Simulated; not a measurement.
# LiNbO3: field gradients as cell or settings change, part 2 of 3

More tests of how the quadrupolar parameters of LiNbO3 respond to changes of cell, atoms or settings. The cell is an entry of the Crystallography Open Database (COD). Its positions were relaxed in an earlier run. Planned: ions relaxed at fixed cell; a check of magnetization with ecutwfc; functional r2SCAN at the relaxed positions; a check of hubbard.

DFT, PBE, plane-wave PAW, default files, scalar-relativistic, frozen cores, as far as a step names no other. Earlier steps stand in the parts before.

## Step 3: A check on settings: magnetization = spin_polarized: true, basis.ecutwfc = 300 eV

File input.yaml:

```yaml
crystal:
  lattice:
    - [2.5689010133, 1.4831556916, 4.49957]
    - [-2.5689010133, 1.4831556916, 4.49957]
    - [0.0, -2.9663113832, 4.49957]
  atoms:
    - { symbol: Li, position: [0.75, 0.75, 0.75], spin: 0.2 }
    - { symbol: Li, position: [0.25, 0.25, 0.25], spin: 0.2 }
    - { symbol: Nb, position: [0.5, 0.5, 0.5], spin: 0.2 }
    - { symbol: Nb, position: [0.0, 0.0, 0.0], spin: 0.2 }
    - { symbol: O, position: [0.62435, 0.87565, 0.25], spin: 0.2 }
    - { symbol: O, position: [0.25, 0.62435, 0.87565], spin: 0.2 }
    - { symbol: O, position: [0.87565, 0.25, 0.62435], spin: 0.2 }
    - { symbol: O, position: [0.75, 0.37565, 0.12435], spin: 0.2 }
    - { symbol: O, position: [0.37565, 0.12435, 0.75], spin: 0.2 }
    - { symbol: O, position: [0.12435, 0.75, 0.37565], spin: 0.2 }
kpoints:
  mp_grid: { grid: [7, 7, 7] }
scf:
  occupations: { method: fermi_dirac, width: 0.02 }
hamiltonian:
  xc: pbe
  pseudopotentials: { kind: paw, frozen_core: stored }
output:
  forces: true
  stress: true
  populations: true
  efg: { quadrupole_moments_barn: { Li: -0.0401, Nb: -0.32, O: -0.02558 } }
magnetization:
  spin_polarized: true
basis:
  ecutwfc: "300 eV"
```

The run is started by

```bash
$ dft run input.yaml --threads 4 --pin off --max-ram 8192MiB --backend cpu --events-out ev --progress --plain --runs-dir out
```

The program printed, cut to the lines that bear on the results:

```text
Warning: basis.ecutwfc = 300 eV is below the records' recommended 420 eV, and the density's cutoff is lower with it unless basis.ecutrho_ratio is high enough to keep the records' density cutoff: compare with a run at a higher cutoff
Warning: RAYON_NUM_THREADS=4 ignored (pool sized by the plan → 4); use --threads N
Nb: output.efg is read without spin–orbit coupling, which moves field gradients at and beside such atoms by some per cent and up to a factor of two; PAW files take it under magnetization.noncollinear and magnetization.spin_orbit
[...]
Pseudopotentials: kind: paw
Pseudopotential: Li, paw, valence charge 3, recommended cutoff 420 eV (normal), Li.paw
[...]
WARN: the starting moments were not kept: the SCF closed with an absolute magnetisation of 1.1e-6 μB, where they sum to 2 μB in size (10 sites). That is at most 0.1 of that sum. Measured as dr2_m measures the in/out step, that magnetisation stands 1.7e-13 eV from none, at or under the [...]
            electrostatic potential = -623.840424 V   contact ρ = 2157.321809 e/Å³   contact ρ_s (e/Å³): all electrons -0.000002, valence -0.000002
[...]
            electrostatic potential = -623.840424 V   contact ρ = 2157.321809 e/Å³   contact ρ_s (e/Å³): all electrons -0.000002, valence -0.000002
--- Band table (eV; the first three rows and the last of 88) ---
[...]
--- Löwdin populations: 10 sites ---
  site symbol       q [e]    m [muB]
     0     Li      2.2480     0.0000
     1     Li      2.2480     0.0000
     2     Nb     11.4619     0.0000
     3     Nb     11.4619     0.0000
     4      O      6.7093    -0.0000
     5      O      6.7093    -0.0000
     6      O      6.7093    -0.0000
     7      O      6.7093    -0.0000
     8      O      6.7093    -0.0000
     9      O      6.7093    -0.0000
  spilling = 0.004771 (of n_electrons = 68.000000)
```

It took 5 s on 4 threads of Intel Xeon Platinum 8488C (Sapphire Rapids), shared host; peak memory 0.67 GiB.

The run ends with gap on the mesh 2.69 eV, largest force 0.073 eV/Å, pressure 8.7 GPa.

What changed since step 1 (V_zz in 10²¹ V/m²):

| site | atoms | V_zz, PBE, rigid cores | V_zz, new settings | η, PBE, rigid cores | η, new settings |
| --- | --- | --- | --- | --- | --- |
| Li | 1, 2 | 0.27 | 0.26 | 0.00 | 0.00 |
| Nb | 3, 4 | 0.14 | 0.14 | 0.00 | 0.00 |
| O | 5, 6, 7, … | 0.73 | 0.60 | 0.61 | 0.74 |

The sizes of the gradients above 0.15 moved by 17 % at O (0.73 to 0.60). The free energy moved by +278.0 meV/atom. These settings are under the usual standard, and the error shows.

## Step 4: Functional r2SCAN at the relaxed positions

File input.yaml:

```yaml
crystal:
  lattice:
    - [2.5689010133, 1.4831556916, 4.49957]
    - [-2.5689010133, 1.4831556916, 4.49957]
    - [0.0, -2.9663113832, 4.49957]
  atoms:
    - { symbol: Li, position: [0.75, 0.75, 0.75] }
    - { symbol: Li, position: [0.25, 0.25, 0.25] }
    - { symbol: Nb, position: [0.5, 0.5, 0.5] }
    - { symbol: Nb, position: [0.0, 0.0, 0.0] }
    - { symbol: O, position: [0.6215198158, 0.8784801842, 0.25] }
    - { symbol: O, position: [0.25, 0.6215198158, 0.8784801842] }
    - { symbol: O, position: [0.8784801842, 0.25, 0.6215198158] }
    - { symbol: O, position: [0.75, 0.3784801842, 0.1215198158] }
    - { symbol: O, position: [0.3784801842, 0.1215198158, 0.75] }
    - { symbol: O, position: [0.1215198158, 0.75, 0.3784801842] }
kpoints:
  mp_grid: { grid: [7, 7, 7] }
scf:
  occupations: { method: fermi_dirac, width: 0.02 }
hamiltonian:
  xc: r2scan
  pseudopotentials: { kind: paw, frozen_core: stored }
output:
  forces: true
  stress: true
  populations: true
  efg: { quadrupole_moments_barn: { Li: -0.0401, Nb: -0.32, O: -0.02558 } }
```

The run is started by

```bash
$ dft run input.yaml --threads 4 --pin off --max-ram 8192MiB --backend cpu --events-out ev --progress --plain --runs-dir out
```

The program printed:

```text
Warning: RAYON_NUM_THREADS=4 ignored (pool sized by the plan → 4); use --threads N
Nb: output.efg is read without spin–orbit coupling, which moves field gradients at and beside such atoms by some per cent and up to a factor of two; PAW files take it under magnetization.noncollinear and magnetization.spin_orbit
Engine: dft, x86_64-unknown-linux-gnu
Pseudopotentials: kind: paw
Pseudopotential: Li, paw, valence charge 3, recommended cutoff 500 eV (meta_gga), Li.paw
Pseudopotential: Nb, paw, valence charge 13, recommended cutoff 500 eV (meta_gga), Nb.paw
Pseudopotential: O, paw, valence charge 6, recommended cutoff 500 eV (meta_gga), O.paw
Functional definition: r2SCAN
  parameter k0 = 0.174
  parameter k1 = 0.065
  parameter a1 = 4.9479
  exchange = r2scan_x(k0 = k0, k1 = k1, a1 = a1)
  correlation = r2scan_c
Crystal: 10 atoms, lattice volume = 102.862 Å³
Basis set: ecut = 500 eV, 2645 PW (Γ), exchange–correlation on 160×160×160 points (64 copies of the dense FFT grid, shifted against one another)
Bands: 44, of which v1, the nominal top of the filled ones, is band 34 counted from 1 (33 counted from 0)
Symmetry: 12 space group operations
Space group: R-3c (ITA 167), of the structure as read, at distance tolerance 4.7e-5 Å
k-points: 44 of 343
Non-local potential: Li, projectors of the file, l = 0: 3, l = 1: 2, l = 2: 1
Non-local potential: Nb, projectors of the file, l = 0: 3, l = 1: 2, l = 2: 2, l = 3: 1
Non-local potential: O, projectors of the file, l = 0: 2, l = 1: 2, l = 2: 1
PAW form: soft (Blöchl's): semilocal exchange-correlation on the pseudo side does not see the compensation charge
PAW frozen core: Nb, as the file was generated: the input asks for it (`frozen_core: stored`)
PAW frozen core: O, as the file was generated: the input asks for it (`frozen_core: stored`)
PAW one-centre angular grid: Li, 302 points (default); XC on 327 of its mesh's 2665 points in the sphere
PAW one-centre angular grid: Nb, 590 points (default); XC on 160 Gauss nodes
PAW one-centre angular grid: O, 302 points (default); XC on 160 Gauss nodes
Initial density: superposition of atomic densities (neutral atoms: chi_scale 0, normalization atom), corrected by the library's trained network
Initial wavefunctions: pseudopotential atomic-orbital guess
Functional: x = r2scan, c = r2scan; τ floored in thin density (d = 2e-4 eV/Å³)
SCF iter   1: F=—  HF=-12960.982152 eV  |F-HF|=—  |Δ(HF+E_count)|=         —  Δρ=1.76e-2  dr2=4.39e-1  dr2_τ=6.06e-1  ethr=1.77e-3  ⟨swp⟩=6.3  Hψ=7648  notcnv=0  defer=3
preconditioner: auto → Resta (q_TF=auto, 2.546 Å⁻¹)  ε∞=4.9  [insulator: Δε(μ)=3.485 eV  Ē_g=12.796 eV  σ=0.020 eV  W_gap=1.00  n_scr=26 (ndim 8)  ℏωp=25.4 eV  f_vac=0.007  D(μ)=0.00/eV (n_scr^D=0)  ε∞_Penn≈4.9]
SCF iter   2: F=—  HF=-12961.019880 eV  |F-HF|=—  |Δ(HF+E_count)|=   3.77e-2  Δρ=7.54e-3  dr2=1.96e-2  dr2_τ=2.47e-2  ethr=6.46e-4  ⟨swp⟩=2.3  Hψ=3405  notcnv=0  defer=164
SCF iter   3: F=—  HF=-12961.018679 eV  |F-HF|=—  |Δ(HF+E_count)|=   1.20e-3  Δρ=3.12e-3  dr2=5.18e-3  dr2_τ=5.74e-4  ethr=2.88e-5  ⟨swp⟩=2.0  Hψ=3085  notcnv=0  defer=164
SCF iter   4: F=—  HF=-12961.018434 eV  |F-HF|=—  |Δ(HF+E_count)|=   2.44e-4  Δρ=1.44e-3  dr2=9.89e-4  dr2_τ=1.12e-4  ethr=7.62e-6  ⟨swp⟩=2.0  Hψ=2036  notcnv=0  defer=164
SCF iter   5: F=—  HF=-12961.018387 eV  |F-HF|=—  |Δ(HF+E_count)|=   4.73e-5  Δρ=3.21e-4  dr2=7.85e-5  dr2_τ=4.09e-6  ethr=1.45e-6  ⟨swp⟩=2.0  Hψ=3093  notcnv=0  defer=164
SCF iter   6: F=—  HF=-12961.018380 eV  |F-HF|=—  |Δ(HF+E_count)|=   7.36e-6  Δρ=3.96e-5  dr2=7.56e-7  dr2_τ=1.79e-7  ethr=1.15e-7  ⟨swp⟩=2.9  Hψ=3388  notcnv=0  defer=164
SCF iter   7: F=-12961.018380 eV  HF=-12961.018380 eV  |F-HF|=1.30e-9  |Δ(HF+E_count)|=   1.33e-7  Δρ=4.94e-6  dr2=1.48e-8  dr2_τ=1.06e-9  ethr=1.47e-10  ⟨swp⟩=10.4  Hψ=8526  notcnv=0
SCF 1 converged in 7 iterations: F = -12961.018380 eV  dr2 = 1.48e-8
SCF converged after 7 iterations
Free energy (F): -12961.018380 eV
Harris-Foulkes:  -12961.018380 eV  (|F-HF|=1.30e-9)
Internal energy: -12961.018380 eV  (E = F + TS)
E sigma→0 (E₀):  -12961.018380 eV
Fermi energy:    9.007007 eV
--- Per-component energies (eV) ---
  E_band       = -555.603891
  E_kinetic    = 1896.111156
  E_local      = -4165.366142  (includes V_loc(G=0)·N_el)
  E_nonlocal   = 443.217859
  E_hartree    = 1403.456732
  E_xc         = -805.491427
  E_vxc        = -1143.754442  (∫ρ·V_xc dr)
  E_paw        = -7180.583470  (= ΣΔE_a)
  E_vpaw       = -465.166341  (= ΣTr[D̂ρ^β])
  E_aug_tail   = 0.006248  (compensation charges beyond the density's cutoff)
  E_vtau       = 72.429969  (kinetic-family band-sum trace: ∫τ·v_τ [+ j·A + Jᵃ·Aᵃ] dr)
  E_ewald      = -4552.369335
  E_smearing   = -0.000000  (= −TS)
  E_closure    = 0.000000  (closes the sum)
  Σ components = -12961.018380   (vs F -12961.018380, Δ=0.00e0)
--- Forces (eV/Å), atoms counted from 1 ---
  atom   1  Li    -0.00000000    -0.00000000     0.00000000
  atom   2  Li     0.00000000     0.00000000     0.00000000
  atom   3  Nb     0.00000000     0.00000000     0.00000000
  atom   4  Nb    -0.00000000     0.00000000    -0.00000000
  atom   5  O      0.09499094     0.00000000    -0.00000000
  atom   6  O     -0.04749547     0.08226457     0.00000000
  atom   7  O     -0.04749547    -0.08226457    -0.00000000
  atom   8  O      0.04749547    -0.08226457     0.00000000
  atom   9  O     -0.09499094    -0.00000000    -0.00000000
  atom  10  O      0.04749547     0.08226457    -0.00000000
  max |Σ_I F_I| component: 2.78e-17 eV/Å
--- Stress (GPa, compression-positive) ---
        4.400371      -0.000000       0.000000
       -0.000000       4.400371      -0.000000
       -0.000000       0.000000       5.518446
  P = ⅓ Tr σ = 4.7731 GPa (47.731 kbar)
--- PAW observables at the nuclei: V_zz in 10²¹ V/m², potentials from the cell's mean, atoms counted from 1 ---
  atom   1  Li V_zz =    +0.267159   η = 0.0000   by run symmetry: allowed   C_q = -0.2590 MHz
            electrostatic potential = -173.402333 V   contact ρ = none
  atom   2  Li V_zz =    +0.267159   η = 0.0000   by run symmetry: allowed   C_q = -0.2590 MHz
            electrostatic potential = -173.402333 V   contact ρ = none
  atom   3  Nb V_zz =    +0.420272   η = 0.0000   by run symmetry: allowed   C_q = -3.2519 MHz
            electrostatic potential = -6132.532891 V   contact ρ = none
  atom   4  Nb V_zz =    +0.420272   η = 0.0000   by run symmetry: allowed   C_q = -3.2519 MHz
            electrostatic potential = -6132.532891 V   contact ρ = none
  atom   5  O  V_zz =    +1.076989   η = 0.4041   by run symmetry: allowed   C_q = -0.6661 MHz
            electrostatic potential = -624.843858 V   contact ρ = none
  atom   6  O  V_zz =    +1.076989   η = 0.4041   by run symmetry: allowed   C_q = -0.6661 MHz
            electrostatic potential = -624.843858 V   contact ρ = none
  atom   7  O  V_zz =    +1.076989   η = 0.4041   by run symmetry: allowed   C_q = -0.6661 MHz
            electrostatic potential = -624.843858 V   contact ρ = none
  atom   8  O  V_zz =    +1.076989   η = 0.4041   by run symmetry: allowed   C_q = -0.6661 MHz
            electrostatic potential = -624.843858 V   contact ρ = none
  atom   9  O  V_zz =    +1.076989   η = 0.4041   by run symmetry: allowed   C_q = -0.6661 MHz
            electrostatic potential = -624.843858 V   contact ρ = none
  atom  10  O  V_zz =    +1.076989   η = 0.4041   by run symmetry: allowed   C_q = -0.6661 MHz
            electrostatic potential = -624.843858 V   contact ρ = none
--- Band table (eV; the first three rows and the last of 44) ---
  k-point 0: bands = ["-48.6257", "-48.6059", "-36.2593", "-36.2569", "-24.1650", "-24.1650", "-24.1507", "-23.9501", "-23.9501", "-23.9127", "-10.6852", "-10.1948", "-10.1948", "-8.7963", "-8.7963", "-8.7822", "2.3501", "2.3501", "2.7183", "2.8783", "2.8783", "4.0852", "5.1349", "5.1349", "5.8327", "5.9661", "6.6285", "7.0085", "7.0085", "7.0975", "7.0975", "7.2628", "7.2628", "7.4752", "10.6058", "10.6058", "10.7140", "12.6531", "12.6531", "13.6627", "15.6707", "15.7182", "15.7182", "19.2088"]
  k-point 1: bands = ["-48.6247", "-48.6069", "-36.2592", "-36.2570", "-24.1556", "-24.1550", "-24.1394", "-23.9619", "-23.9614", "-23.9250", "-10.5998", "-10.1362", "-10.1325", "-8.8950", "-8.8755", "-8.8608", "2.5041", "2.5293", "2.8564", "2.9610", "2.9832", "4.0522", "4.9944", "5.1185", "5.6164", "5.8968", "6.4975", "6.7332", "6.8451", "6.9940", "7.0979", "7.2109", "7.2778", "7.4042", "10.7951", "10.8539", "10.9455", "12.7389", "12.7461", "13.5047", "15.6532", "15.7349", "15.9504", "18.9097"]
  k-point 2: bands = ["-48.6219", "-48.6096", "-36.2589", "-36.2573", "-24.1283", "-24.1265", "-24.1076", "-23.9942", "-23.9926", "-23.9592", "-10.3580", "-9.9721", "-9.9556", "-9.1662", "-9.0866", "-9.0727", "2.9186", "2.9710", "3.1973", "3.2522", "3.3551", "4.0318", "4.6388", "4.8962", "5.0633", "5.6643", "5.8938", "6.0137", "6.6770", "6.9965", "7.0450", "7.1412", "7.3408", "7.3450", "11.2810", "11.3600", "11.4859", "12.7819", "12.7920", "13.0969", "15.7339", "15.9571", "16.6222", "18.2832"]
  k-point 43: bands = ["-48.6164", "-48.6152", "-36.2582", "-36.2581", "-24.1308", "-24.0889", "-24.0755", "-24.0316", "-24.0140", "-23.9722", "-10.0193", "-9.8468", "-9.6414", "-9.5300", "-9.4398", "-9.2262", "3.0136", "3.3350", "3.5877", "3.8461", "4.0223", "4.2714", "4.3841", "4.5007", "4.7180", "4.9625", "5.3329", "5.6763", "6.5806", "6.7183", "6.9243", "7.0687", "7.0949", "7.1686", "11.9067", "11.9466", "12.3513", "12.4949", "12.6836", "12.7759", "16.2692", "16.5603", "17.2226", "17.3351"]
--- Löwdin populations: 10 sites ---
  site symbol       q [e]
     0     Li      2.2444
     1     Li      2.2444
     2     Nb     11.3546
     3     Nb     11.3546
     4      O      6.7400
     5      O      6.7400
     6      O      6.7400
     7      O      6.7400
     8      O      6.7400
     9      O      6.7400
  spilling = 0.005319 (of n_electrons = 68.000000)
```

Wall time 5.1 s (4 threads of Intel Xeon Platinum 8488C (Sapphire Rapids), shared host); peak memory 0.86 GiB.

At the end: gap on the mesh 3.07 eV, largest force 0.095 eV/Å, pressure 4.8 GPa.

What changed since step 2 (V_zz in 10²¹ V/m²):

```
site       atoms  V_zz, PBE, rigid cores  V_zz, r2SCAN, rigid cores  η, PBE, rigid cores  η, r2SCAN, rigid cores
  Li        1, 2                    0.27                       0.27                 0.00                    0.00
  Nb        3, 4                    0.32                       0.42                 0.00                    0.00
   O  5, 6, 7, …                    0.84                       1.08                 0.59                    0.40
```

The sizes of the gradients above 0.15 moved by 28 % in the median, 32 % at the site that moves most (small gradients counted from 0.15; Nb, 0.32 to 0.42). The cutoff follows the datasets, from 420 to 500 eV. With rigid cores the core electrons don't respond to the crystal's field.

(Continued in part 3 of 3.)
